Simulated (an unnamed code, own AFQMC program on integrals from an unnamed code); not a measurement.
# The scandium atom (doublet): AFQMC on the coupled-cluster ladder, def2-TZVP

How near does AFQMC come to the top of the ladder for the scandium atom (doublet)?

The runs use the unnamed code, Gaussian basis, and an in-house AFQMC program on its integrals; all values are calculated; def2-TZVP, frozen cores.

To be run: Full CI; PBE (unrestricted); r2SCAN (unrestricted); PBE0 (unrestricted); B3LYP (unrestricted); wB97M-V (unrestricted); B2PLYP (unrestricted); CCSD(T) on UHF; Full CI; Full CI (quartet); Phaseless AFQMC, CISD trial on UHF; Phaseless AFQMC, single-determinant trial on UHF.

1 further run of the same task is left out (it didn't finish).

### 1 The atom

A free atom, in its lowest state of this spin that the program finds.

1 atom, charge 0, spin multiplicity 2.

### 2 Full CI

in.yaml reads:

```yaml
crystal:
  periodic: [false, false, false]
  atoms:
    - {symbol: Sc, position_ang: [0.000000, 0.000000, 0.000000]}
basis:
  gaussian: {orbitals: def2-TZVP}
magnetization: {spin_polarized: false, initial_magnetization: 1}
correlation: {method: fci, electrons: outside_noble_gas}
```

The run is started by

```
dft run in.yaml --threads 1 --pin off --events-out ev --progress --plain --max-ram 24576MiB --backend cuda --devices 0, --max-vram 18GiB
```

What it wrote, shortened:

```text
Functional definition: HF
  name "HF"
  cite "Fock, Z. Phys. 61, 126 (1930) doi:10.1007/BF01340294"
  parent pbe
[...]
422 factors; integrals over basis functions are off by at most 4.1e-8 eV
[...]
mean field -20673.11998592 eV, -759.7231467385 hartree, gradient 3.1e-7 eV, S^2 0.750000; 12 other end points of the search recorded, 0 dependent functions left out
[...]
determinant -20673.11998592 eV, -759.7231467385 hartree, with singles and doubles -20674.13872481 eV, -759.7605847024 hartree
determinant -20670.25829887 eV, -759.6179816792 hartree, with singles and doubles -20671.44121551 eV, -759.6614530638 hartree
9 core orbitals not correlated: weight in the atoms' cores, before any rotation towards them, 1.000 or more for the frozen orbitals, at most 0.000 for the correlated occupied ones
reference -20673.11998592 eV, -759.7231467385 hartree; 2, 1 occupied and 34, 35 virtual orbitals, 422 factors
state -20674.17944069 eV, -759.7620809834 hartree
Total energy: -20674.17944069 eV, -759.7620809834 hartree
```

It took 1.9 min on 1 × NVIDIA H100 80GB HBM3 with 1 thread of AMD EPYC 7R13 (Zen 3), shared host; peak host memory 1.6 GiB.

From the report: 2,980 determinants, symmetry Ag.

### 3 PBE (unrestricted)

in.yaml reads:

```yaml
crystal:
  periodic: [false, false, false]
  atoms:
    - {symbol: Sc, position_ang: [0.000000, 0.000000, 0.000000]}
basis:
  gaussian: {orbitals: def2-TZVP}
magnetization: {spin_polarized: true, initial_magnetization: 1}
hamiltonian: {xc: {name: PBE}}
output: {orbitals: {seedname: orbitals}}
```

The run is started by

```
dft run in.yaml --threads 1 --pin off --events-out ev --progress --plain --max-ram 8192MiB --backend cpu
```

What it wrote, shortened:

```text
Functional definition: PBE
  name "PBE"
  cite "Perdew, Burke & Ernzerhof, Phys. Rev. Lett. 77, 3865 (1996) doi:10.1103/PhysRevLett.77.3865"
  parent pbe
[...]
410 factors; their error is unknown
[...]
mean field -20690.95831514 eV, -760.3786932459 hartree, gradient 8.9e-6 eV, S^2 1.097272; 8 other end points of the search recorded, 0 dependent functions left out
reference -20690.95834037 eV, -760.3786941733 hartree; 11, 10 occupied and 34, 35 virtual orbitals, 410 factors
Total energy: -20690.95834037 eV, -760.3786941733 hartree
```

Run time: 8 s. Hardware: 1 thread of AMD EPYC 7R13 (Zen 3), shared host; peak memory 1.6 GiB.

From the report: ⟨S²⟩ of the determinant 1.097 (pure doublet: 0.75).

### 4 r2SCAN (unrestricted)

in.yaml: that of step 3 with these lines changed.

```diff
@@ -7,3 +7,2 @@
 magnetization: {spin_polarized: true, initial_magnetization: 1}
-hamiltonian: {xc: {name: PBE}}
-output: {orbitals: {seedname: orbitals}}
+hamiltonian: {xc: {name: r2SCAN}}
```

Launched as before.

What it wrote, shortened:

```text
Functional definition: r2SCAN
  name "r2SCAN"
  cite "Furness, Kaplan, Ning, Perdew & Sun, J. Phys. Chem. Lett. 11, 8208 (2020) doi:10.1021/acs.jpclett.0c02405"
  cite "Furness, Kaplan, Ning, Perdew & Sun, J. Phys. Chem. Lett. 11, 9248 (2020) doi:10.1021/acs.jpclett.0c03077"
  parent r2scan
[...]
410 factors; their error is unknown
[...]
mean field -20696.02627368 eV, -760.5649372871 hartree, gradient 2.2e-5 eV, S^2 1.247258; 12 other end points of the search recorded, 0 dependent functions left out
reference -20696.02630125 eV, -760.5649383005 hartree; 11, 10 occupied and 34, 35 virtual orbitals, 410 factors
Total energy: -20696.02630125 eV, -760.5649383005 hartree
```

It took 23 s on 1 thread of AMD EPYC 7R13 (Zen 3), shared host; peak memory 1.6 GiB.

From the report: ⟨S²⟩ of the determinant 1.247 (pure doublet: 0.75).

### 5 PBE0 (unrestricted)

in.yaml: that of step 4 with these lines changed.

```diff
@@ -7,2 +7,3 @@
 magnetization: {spin_polarized: true, initial_magnetization: 1}
-hamiltonian: {xc: {name: r2SCAN}}
+hamiltonian: {xc: {name: PBE0}}
+output: {orbitals: {seedname: orbitals}}
```

Same command.

What it wrote, shortened:

```text
Functional definition: PBE0
  name "PBE0"
  cite "Adamo & Barone, J. Chem. Phys. 110, 6158 (1999) doi:10.1063/1.478522"
  cite "Perdew, Burke & Ernzerhof, Phys. Rev. Lett. 77, 3865 (1996) doi:10.1103/PhysRevLett.77.3865"
  parent pbe
[...]
284 factors; integrals over basis functions are off by at most 1.2e-4 eV
[...]
mean field -20692.03547559 eV, -760.4182781625 hartree, gradient 3.7e-6 eV, S^2 0.871985; 3 other end points of the search recorded, 0 dependent functions left out
reference -20692.03549424 eV, -760.4182788478 hartree; 11, 10 occupied and 34, 35 virtual orbitals, 284 factors
Total energy: -20692.03549424 eV, -760.4182788478 hartree
```

It took 3.4 s on 1 thread of AMD EPYC 7R13 (Zen 3), shared host; peak memory 1.6 GiB.

From the report: ⟨S²⟩ of the determinant 0.872 (pure doublet: 0.75).

### 6 B3LYP (unrestricted)

in.yaml: that of step 5 with these lines changed.

```diff
@@ -7,3 +7,2 @@
 magnetization: {spin_polarized: true, initial_magnetization: 1}
-hamiltonian: {xc: {name: PBE0}}
-output: {orbitals: {seedname: orbitals}}
+hamiltonian: {xc: {name: B3LYP}}
```

Same command.

What it wrote, shortened:

```text
Functional definition: B3LYP
  name "B3LYP"
  cite "Stephens, Devlin, Chabalowski & Frisch, J. Phys. Chem. 98, 11623 (1994) doi:10.1021/j100096a001"
  cite "Becke, Phys. Rev. A 38, 3098 (1988) doi:10.1103/PhysRevA.38.3098"
  cite "Lee, Yang & Parr, Phys. Rev. B 37, 785 (1988) doi:10.1103/PhysRevB.37.785"
  cite "Vosko, Wilk & Nusair, Can. J. Phys. 58, 1200 (1980) doi:10.1139/p80-159"
[...]
284 factors; integrals over basis functions are off by at most 1.2e-4 eV
[...]
mean field -20697.80240017 eV, -760.6302087321 hartree, gradient 1.5e-6 eV, S^2 0.821374; 5 other end points of the search recorded, 0 dependent functions left out
reference -20697.80254141 eV, -760.6302139222 hartree; 11, 10 occupied and 34, 35 virtual orbitals, 284 factors
Total energy: -20697.80254141 eV, -760.6302139222 hartree
```

It took 3.6 s on 1 thread of AMD EPYC 7R13 (Zen 3), shared host; peak memory 1.6 GiB.

From the report: ⟨S²⟩ of the determinant 0.821 (pure doublet: 0.75).

### 7 wB97M-V (unrestricted)

in.yaml: that of step 6 with these lines changed.

```diff
@@ -7,2 +7,3 @@
 magnetization: {spin_polarized: true, initial_magnetization: 1}
-hamiltonian: {xc: {name: B3LYP}}
+hamiltonian: {xc: {name: wB97M-V}}
+output: {orbitals: {seedname: orbitals}}
```

Launched as before.

What it wrote, shortened:

```text
Functional definition: wB97M-V
  name "wB97M-V"
  cite "Mardirossian & Head-Gordon, J. Chem. Phys. 144, 214110 (2016) doi:10.1063/1.4952647"
  cite "Becke, J. Chem. Phys. 107, 8554 (1997) doi:10.1063/1.475007"
  cite "Vydrov & Van Voorhis, J. Chem. Phys. 133, 244103 (2010) doi:10.1063/1.3521275"
  # Of w^i u^j: cxij and so on, Table III.
[...]
  gx(w, u) = 1 - cx + cx01*u + cx10*w
  gss(w, u) = css00 + css04*u^4 + css10*w + css20*w^2 + css43*w^4*u^3
  gos(w, u) = cos00 + cos10*w + (cos20 + cos21*u)*w^2 + (cos60 + cos61*u)*w^6
[...]
      + integral(e_c_pw_mod_opposite_spin*gos(b97_w_opposite, b97_u_opposite)) + vv10(b, c)
284 factors; integrals over basis functions are off by at most 1.2e-4 eV
69 factors; integrals over basis functions are off by at most 1.8e-4 eV
[...]
mean field -20696.18304230 eV, -760.5706984278 hartree, gradient 4.2e-6 eV, S^2 0.753532; 5 other end points of the search recorded, 0 dependent functions left out
reference -20696.18307031 eV, -760.5706994572 hartree; 11, 10 occupied and 34, 35 virtual orbitals, 284 factors
Total energy: -20696.18307031 eV, -760.5706994572 hartree
```

It took 28 s on 1 thread of AMD EPYC 7R13 (Zen 3), shared host; peak memory 1.6 GiB.

From the report: ⟨S²⟩ of the determinant 0.754 (pure doublet: 0.75).

### 8 B2PLYP (unrestricted)

in.yaml: that of step 7 with these lines changed.

```diff
@@ -7,3 +7,3 @@
 magnetization: {spin_polarized: true, initial_magnetization: 1}
-hamiltonian: {xc: {name: wB97M-V}}
-output: {orbitals: {seedname: orbitals}}
+hamiltonian: {xc: {name: B2PLYP}}
+correlation: {electrons: outside_noble_gas}
```

Launched as before.

What it wrote, shortened:

```text
Functional definition: B2PLYP
  name "B2PLYP"
  cite "Grimme, J. Chem. Phys. 124, 034108 (2006) doi:10.1063/1.2148954"
  cite "Becke, Phys. Rev. A 38, 3098 (1988) doi:10.1103/PhysRevA.38.3098"
  cite "Lee, Yang & Parr, Phys. Rev. B 37, 785 (1988) doi:10.1103/PhysRevB.37.785"
[...]
284 factors; integrals over basis functions are off by at most 1.2e-4 eV
[...]
mean field -20690.84200439 eV, -760.3744189050 hartree, gradient 5.0e-6 eV, S^2 0.763993; 6 other end points of the search recorded, 0 dependent functions left out
9 core orbitals not correlated: weight in the atoms' cores, before any rotation towards them, 1.000 or more for the frozen orbitals, at most 0.000 for the correlated occupied ones
reference -20690.84209110 eV, -760.3744220915 hartree; 2, 1 occupied and 34, 35 virtual orbitals, 284 factors
second order -0.98397430 eV of doubles, -0.00000000 eV of singles
Total energy: -20691.10776416 eV, -760.3841853964 hartree
```

Run time: 4.3 s. Hardware: 1 thread of AMD EPYC 7R13 (Zen 3), shared host; peak memory 1.6 GiB.

From the report: ⟨S²⟩ of the determinant 0.764 (pure doublet: 0.75).

### 9 CCSD(T) on UHF

in.yaml reads:

```yaml
crystal:
  periodic: [false, false, false]
  atoms:
    - {symbol: Sc, position_ang: [0.000000, 0.000000, 0.000000]}
basis:
  gaussian: {orbitals: def2-TZVP}
magnetization: {spin_polarized: true, initial_magnetization: 1}
correlation: {method: ccsd_t, electrons: outside_noble_gas, hamiltonian_folder: ham}
```

The run is started by

```
dft run in.yaml --threads 1 --pin off --events-out ev --progress --plain --max-ram 24576MiB --backend cuda --devices 0, --max-vram 18GiB
```

What it wrote, shortened:

```text
Functional definition: HF
  name "HF"
  cite "Fock, Z. Phys. 61, 126 (1930) doi:10.1007/BF01340294"
  parent pbe
[...]
284 factors; integrals over basis functions are off by at most 1.2e-4 eV
[...]
mean field -20673.15516084 eV, -759.7244393930 hartree, gradient 1.8e-7 eV, S^2 0.761923; 21 other end points of the search recorded, 0 dependent functions left out
determinant -20673.15516084 eV, -759.7244393930 hartree, with singles and doubles -20674.17645172 eV, -759.7619711408 hartree
determinant -20673.15132343 eV, -759.7242983708 hartree, with singles and doubles -20674.17415431 eV, -759.7618867122 hartree
determinant -20671.59647467 eV, -759.6671587328 hartree, with singles and doubles -20672.28867620 eV, -759.6925966699 hartree
determinant -20671.38029142 eV, -759.6592141449 hartree, with singles and doubles -20672.19520174 eV, -759.6891615469 hartree
[...]
determinant -20669.75565959 eV, -759.5995100263 hartree, with singles and doubles -20671.34801623 eV, -759.6580280534 hartree
determinant -20673.15516084 eV, -759.7244393930 hartree, with singles and doubles -20674.16756048 eV, -759.7616443935 hartree
determinant -20673.15132343 eV, -759.7242983708 hartree, with singles and doubles -20674.16646552 eV, -759.7616041543 hartree
9 core orbitals not correlated: weight in the atoms' cores, before any rotation towards them, 1.000 or more for the frozen orbitals, at most 0.000 for the correlated occupied ones
reference -20673.15516084 eV, -759.7244393930 hartree; 2, 1 occupied and 34, 35 virtual orbitals, 284 factors
second order -0.70755895 eV of doubles, -0.00000000 eV of singles
cycle   1  -1.01240032 eV  change   -6.8e-7 eV  update   5.1e-6
[...]
cycle   6  -1.01240110 eV  change   -3.0e-7 eV  update   3.4e-6
perturbative correction -0.02244003 eV, -0.0008246559 hartree
Total energy: -20674.19000197 eV, -759.7624691032 hartree
```

Wall time 94 s (1 × NVIDIA H100 80GB HBM3 with 1 thread of AMD EPYC 7R13 (Zen 3), shared host); peak host memory 1.6 GiB.

From the report: ⟨S²⟩ of the determinant 0.762 (pure doublet: 0.75); correlation -1.0348 eV; T1 0.027; largest double amplitude 0.16.

This run also writes the integrals to the folder ham.

[end of part 1 of 2]
